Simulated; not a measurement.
# TaRu: energy landscapes

Aim: for TaRu, disturb the structure and relax it again and break the symmetry and see whether a relaxation comes back.

Computed with an electronic-structure code (DFT r2SCAN, scalar-relativistic, plane waves, PAW, unless a step's input says otherwise).

1 further run of the same task is left out (set aside as unsound or not needed).

## (1) Starting point

The structure is cubic, space group Pm-3m (No. 221). Conventional cell: a = 3.155 Å, b = 3.155 Å, c = 3.155 Å, α = 90.00°, β = 90.00°, γ = 90.00°. Around Ta (site symmetry m-3m) lie 8 Ru at 2.73 Å. Ru (site symmetry m-3m) is surrounded by 8 Ta at 2.73 Å.

As a file:

```xyz
2
Lattice="3.1549 0.0000 0.0000 0.0000 3.1549 0.0000 0.0000 0.0000 3.1549" Properties=species:S:1:pos:R:3 pbc="T T T"
Ta    1.5774    1.5774    1.5774
Ru    0.0000    0.0000    0.0000
```

It is the result of an earlier relaxation at this level (volume 15.70 Å³/atom; gap on the mesh: none (metal)).

## (2) The reference: the undisturbed cell on the scan's mesh

The input, input.yaml:

```yaml
crystal:
  lattice:
    - [3.1548630358, 0.0, 0.0]
    - [0.0, 3.1548630358, 0.0]
    - [0.0, 0.0, 3.1548630358]
  atoms:
    - { symbol: Ta, position: [0.5, 0.5, 0.5] }
    - { symbol: Ru, position: [0.0, 0.0, 0.0] }
basis:
  ecutwfc: 500
kpoints:
  mp_grid: { grid: [10, 10, 10] }
hamiltonian:
  xc: r2scan
scf:
  occupations: { method: gaussian, width: 0.15 }
output:
  forces: true
  stress: true
  eigenvalues: true
  write_density: true
  write_potential: true
  elf: true
  volumetric_format: npy
```

The run is started by

```
> dft run input.yaml --threads 1 --pin off --max-ram 2560MiB --backend cpu --events-out ev --progress --plain --runs-dir out
```

What it wrote:

```text
Warning: RAYON_NUM_THREADS=1 ignored (pool sized by the plan → 1); use --threads N
Engine: dft, x86_64-unknown-linux-gnu
Pseudopotentials: kind: paw
Pseudopotential: Ta, paw, valence charge 13, recommended cutoff 500 eV (meta_gga), Ta.paw
Pseudopotential: Ru, paw, valence charge 16, recommended cutoff 500 eV (meta_gga), Ru.paw
Functional definition: r2SCAN
  parameter k0 = 0.174
  parameter k1 = 0.065
  parameter a1 = 4.9479
  exchange = r2scan_x(k0 = k0, k1 = k1, a1 = a1)
  correlation = r2scan_c
Crystal: 2 atoms, lattice volume = 31.401 Å³
Basis set: ecut = 500 eV, 799 PW (Γ), exchange–correlation on 96×96×96 points (64 copies of the dense FFT grid, shifted against one another)
Bands: 19, of which v1, the nominal top of the filled ones, is band 15 counted from 1 (14 counted from 0)
Symmetry: 48 space group operations
Space group: Pm-3m (ITA 221), of the structure as read, at distance tolerance 3.2e-5 Å
k-points: 56 of 1000
Non-local potential: Ta, projectors of the file, l = 0: 3, l = 1: 2, l = 2: 2, l = 3: 1
Non-local potential: Ru, projectors of the file, l = 0: 3, l = 1: 2, l = 2: 2, l = 3: 1
PAW form: soft (Blöchl's): semilocal exchange-correlation on the pseudo side does not see the compensation charge
PAW frozen core: Ta, regenerated for the run's functional (the file was generated under x = pbe(κ = 0.804, μ = 0.2195149727645171), c = pbe(β = 0.06672455060314922))
PAW frozen core: Ru, regenerated for the run's functional (the file was generated under x = pbe(κ = 0.804, μ = 0.2195149727645171), c = pbe(β = 0.06672455060314922))
PAW one-centre angular grid: Ta, 590 points (default); XC on 160 Gauss nodes
PAW one-centre angular grid: Ru, 590 points (default); XC on 160 Gauss nodes
Initial density: superposition of atomic densities (neutral atoms: chi_scale 0, normalization atom), corrected by the library's trained network
Initial wavefunctions: pseudopotential atomic-orbital guess
Functional: x = r2scan, c = r2scan; τ floored in thin density (d = 2e-4 eV/Å³)
SCF iter   1: F=—  HF=-15835.653897 eV  |F-HF|=—  |Δ(HF+E_count)|=         —  Δρ=1.02e-2  dr2=1.29e-2  dr2_τ=3.28e-2  ethr=1.77e-3  ⟨swp⟩=5.0  Hψ=4622  notcnv=0
preconditioner: auto → none  [metal: Δε(μ)=0.008 eV  Ē_g=5.923 eV  σ=0.150 eV  W_gap=0.03  n_scr=6 (ndim 8)  ℏωp=23.9 eV  f_vac=0.000  D(μ)=2.81/eV (n_scr^D=32)  sad-step TF]
SCF iter   2: F=—  HF=-15835.674508 eV  |F-HF|=—  |Δ(HF+E_count)|=   2.06e-2  Δρ=6.01e-3  dr2=1.11e-2  dr2_τ=9.25e-4  ethr=4.46e-5  ⟨swp⟩=2.1  Hψ=2252  notcnv=0
SCF iter   3: F=—  HF=-15835.678457 eV  |F-HF|=—  |Δ(HF+E_count)|=   3.95e-3  Δρ=9.36e-3  dr2=3.97e-2  dr2_τ=3.68e-3  ethr=3.83e-5  ⟨swp⟩=2.0  Hψ=1442  notcnv=0  recentre
SCF iter   4: F=—  HF=-15835.674265 eV  |F-HF|=—  |Δ(HF+E_count)|=   4.19e-3  Δρ=3.17e-3  dr2=9.28e-4  dr2_τ=1.11e-4  ethr=3.83e-5  ⟨swp⟩=2.0  Hψ=1349  notcnv=0
SCF iter   5: F=—  HF=-15835.674723 eV  |F-HF|=—  |Δ(HF+E_count)|=   4.58e-4  Δρ=3.68e-4  dr2=5.20e-5  dr2_τ=4.01e-6  ethr=3.20e-6  ⟨swp⟩=2.8  Hψ=1894  notcnv=0
SCF iter   6: F=—  HF=-15835.674733 eV  |F-HF|=—  |Δ(HF+E_count)|=   1.02e-5  Δρ=1.49e-4  dr2=1.13e-5  dr2_τ=5.91e-7  ethr=1.79e-7  ⟨swp⟩=1.0  Hψ=1058  notcnv=0
SCF iter   7: F=-15835.674732 eV  HF=-15835.674732 eV  |F-HF|=9.61e-9  |Δ(HF+E_count)|=   5.62e-7  Δρ=1.21e-5  dr2=1.22e-8  dr2_τ=8.25e-9  ethr=3.45e-10  ⟨swp⟩=8.6  Hψ=7498  notcnv=0
SCF 1 converged in 7 iterations: F = -15835.674732 eV  dr2 = 1.22e-8
SCF converged after 7 iterations
Free energy (F): -15835.674732 eV
Harris-Foulkes:  -15835.674732 eV  (|F-HF|=9.61e-9)
Internal energy: -15835.643214 eV  (E = F + TS)
E sigma→0 (E₀):  -15835.658973 eV
Entropy (-TS):   -0.031519 eV (-15.759 meV/atom)
Fermi energy:    21.844209 eV
--- Per-component energies (eV) ---
  E_band       = -196.384981
  E_kinetic    = 881.610872
  E_local      = -1911.749212  (includes V_loc(G=0)·N_el)
  E_nonlocal   = 357.433970
  E_hartree    = 642.434688
  E_xc         = -389.090125
  E_vxc        = -489.572703  (∫ρ·V_xc dr)
  E_paw        = -11901.968389  (= ΣΔE_a)
  E_vpaw       = -349.020897  (= ΣTr[D̂ρ^β])
  E_aug_tail   = 0.000145  (compensation charges beyond the density's cutoff)
  E_vtau       = 30.040096  (kinetic-family band-sum trace: ∫τ·v_τ [+ j·A + Jᵃ·Aᵃ] dr)
  E_ewald      = -3513.247927
  E_core_change = -1.067236  (= ΣΔE_core)
  E_smearing   = -0.031519  (= −TS)
  E_closure    = 0.000000  (closes the sum)
  Σ components = -15835.674732   (vs F -15835.674732, Δ=0.00e0)
--- Forces (eV/Å), atoms counted from 1 ---
  atom   1  Ta     0.00000000    -0.00000000     0.00000000
  atom   2  Ru    -0.00000000    -0.00000000    -0.00000000
  max |Σ_I F_I| component: 1.14e-29 eV/Å
--- Stress (GPa, compression-positive) ---
        0.153582       0.000000       0.000000
        0.000000       0.153582       0.000000
        0.000000       0.000000       0.153582
  P = ⅓ Tr σ = 0.1536 GPa (1.536 kbar)
--- Band table (eV; the first three rows and the last of 56) ---
  k-point 0: bands = ["-53.6682", "-48.7648", "-22.8647", "-22.8647", "-22.8647", "-14.4430", "-14.4430", "-14.4430", "12.3796", "15.4519", "15.4519", "19.1931", "19.1931", "19.1931", "22.9179", "22.9179", "26.0927", "26.0927", "26.0927"]
  k-point 1: bands = ["-53.6671", "-48.7638", "-22.8754", "-22.8626", "-22.8626", "-14.4800", "-14.4432", "-14.4432", "12.6160", "15.5714", "15.6310", "19.1689", "19.1689", "19.2684", "22.6383", "23.0132", "25.3453", "25.3453", "25.9326"]
  k-point 2: bands = ["-53.6643", "-48.7612", "-22.9033", "-22.8571", "-22.8571", "-14.5757", "-14.4438", "-14.4438", "13.2899", "15.9237", "16.1026", "19.1203", "19.1203", "19.4804", "21.8903", "23.2348", "24.0421", "24.0421", "25.5052"]
  k-point 55: bands = ["-53.6395", "-48.7224", "-22.9560", "-22.9560", "-22.9560", "-14.7503", "-14.7503", "-14.7503", "17.6399", "17.6399", "17.6399", "18.6099", "18.6099", "18.6099", "21.5673", "21.5673", "26.3838", "26.3838", "29.4366"]
```

Wall time 5.5 s (1 thread of Intel Xeon Platinum 8488C (Sapphire Rapids), shared host); peak memory 0.43 GiB.

Density in a lattice plane of the grid's cell (edges 3.15 and 3.15 Å, at 0.000 of the third edge), which holds Ru.

Values in e/Å³, 12 rows by 12 columns:
```
 9.12  8.05  4.76  1.49  0.50  0.30  0.26  0.30  0.50  1.49  4.76  8.05
 5.67  4.76  2.64  0.90  0.42  0.29  0.26  0.29  0.42  0.90  2.64  4.76
 1.83  1.49  0.90  0.49  0.33  0.27  0.25  0.27  0.33  0.49  0.90  1.49
 0.55  0.50  0.42  0.33  0.28  0.26  0.25  0.26  0.28  0.33  0.42  0.50
 0.30  0.30  0.29  0.27  0.26  0.25  0.24  0.25  0.26  0.27  0.29  0.30
 0.26  0.26  0.26  0.25  0.25  0.24  0.24  0.24  0.25  0.25  0.26  0.26
 0.30  0.30  0.29  0.27  0.26  0.25  0.24  0.25  0.26  0.27  0.29  0.30
 0.55  0.50  0.42  0.33  0.28  0.26  0.25  0.26  0.28  0.33  0.42  0.50
 1.83  1.49  0.90  0.49  0.33  0.27  0.25  0.27  0.33  0.49  0.90  1.49
 5.67  4.76  2.64  0.90  0.42  0.29  0.26  0.29  0.42  0.90  2.64  4.76
 9.12  8.05  4.76  1.49  0.50  0.30  0.26  0.30  0.50  1.49  4.76  8.05
10.05  9.12  5.67  1.83  0.55  0.30  0.26  0.30  0.55  1.83  5.67  9.12
```
Columns run along the first of these edges and rows up along the second, over one cell in 12 and 12 even steps from the bottom left corner. Atoms in the plane (fractional): Ru at (0.00, 0.00).

ELF in the same plane.

Ten even steps from '0' (0.14) to '9' (0.67):
```
247997420023432002479974
678997421134543112479987
899986321234543212368999
887764222345654322246778
444432223455655432223444
111122334555555543322111
001123445555555554432110
112234555555455555543221
333455555544444555555433
445556655544444555665554
333455555544444555555433
112234555555455555543221
001123445555555554432110
111122334555555543322111
444432223455655432223444
887764222345654322246778
899986321234543212368999
678997421134543112479987
247997420023432002479974
025887420023432002478852
```
Columns run along the first of these edges and rows up along the second, over one cell in 24 and 20 even steps from the bottom left corner. Atoms in the plane (fractional): Ru at (0.00, 0.00).

Both are smooth fields of the valence electrons: close to the nuclei they are not physical.

Maxima of ELF outside the ion cores: 0.47 between the atoms, 1.8 Å from Ta.

Reference values: F = -15835.6747 eV; pressure 0.15 GPa; largest force 0.000 eV/Å; gap on the mesh none (metal).

## (3) The disturbance

Displacements in the unstrained cell, with the mean shift removed:

```tsv
atom	ux (Å)	uy (Å)	uz (Å)
Ta1	-0.001	0.001	0.001
Ru2	0.001	-0.001	-0.001
```

Strain (xx, yy, zz, yz, xz, xy; engineering shear): (0.0648, -0.0984, 0.0336, 0.1083, -0.0157, 0.2292).

## (4) The disturbed cell, one point

The input, input.yaml:

```yaml
crystal:
  lattice:
    - [3.3591490319, 0.3616040008, -0.0247129875]
    - [0.3616040008, 2.8444296672, 0.1708796674]
    - [-0.0247129875, 0.1708796674, 3.2610104083]
  atoms:
    - { symbol: Ta, position: [0.4996011798, 0.5004212002, 0.5002096785] }
    - { symbol: Ru, position: [0.0003988202, -0.0004212002, -0.0002096785] }
basis:
  ecutwfc: 500
kpoints:
  mp_grid: { grid: [10, 10, 10] }
hamiltonian:
  xc: r2scan
scf:
  occupations: { method: gaussian, width: 0.15 }
output:
  forces: true
  stress: true
  eigenvalues: true
```

The run is started by

```
> dft run input.yaml --threads 1 --pin off --max-ram 2560MiB --backend cpu --events-out ev --progress --plain --runs-dir out
```

What it wrote, cut to the lines that bear on the results:

```text
Warning: RAYON_NUM_THREADS=1 ignored (pool sized by the plan → 1); use --threads N
[...]
Pseudopotentials: kind: paw
Pseudopotential: Ta, paw, valence charge 13, recommended cutoff 500 eV (meta_gga), Ta.paw
Pseudopotential: Ru, paw, valence charge 16, recommended cutoff 500 eV (meta_gga), Ru.paw
Functional definition: r2SCAN
[...]
Crystal: 2 atoms, lattice volume = 30.629 Å³
[...]
--- Stress (GPa, compression-positive) ---
       12.705974     -19.214509       9.003114
      -19.214510      22.555033      -9.236319
        9.003114      -9.236320      13.563920
  P = ⅓ Tr σ = 16.2750 GPa (162.750 kbar)
--- Band table (eV; the first three rows and the last of 504) ---
  k-point 0: bands = ["-52.9443", "-48.0959", "-22.4855", "-22.1331", "-21.9601", "-13.9088", "-13.8516", "-13.5627", "12.9896", "15.4385", "16.4318", "17.4334", "19.4485", "20.8961", "22.9130", "25.3134", "25.7325", "26.7873", "28.8812"]
[...]
```

Run time: 38 s. Hardware: 1 thread of Intel Xeon Platinum 8488C (Sapphire Rapids), shared host; peak memory 0.73 GiB.

(Continued in part 2 of 4.)
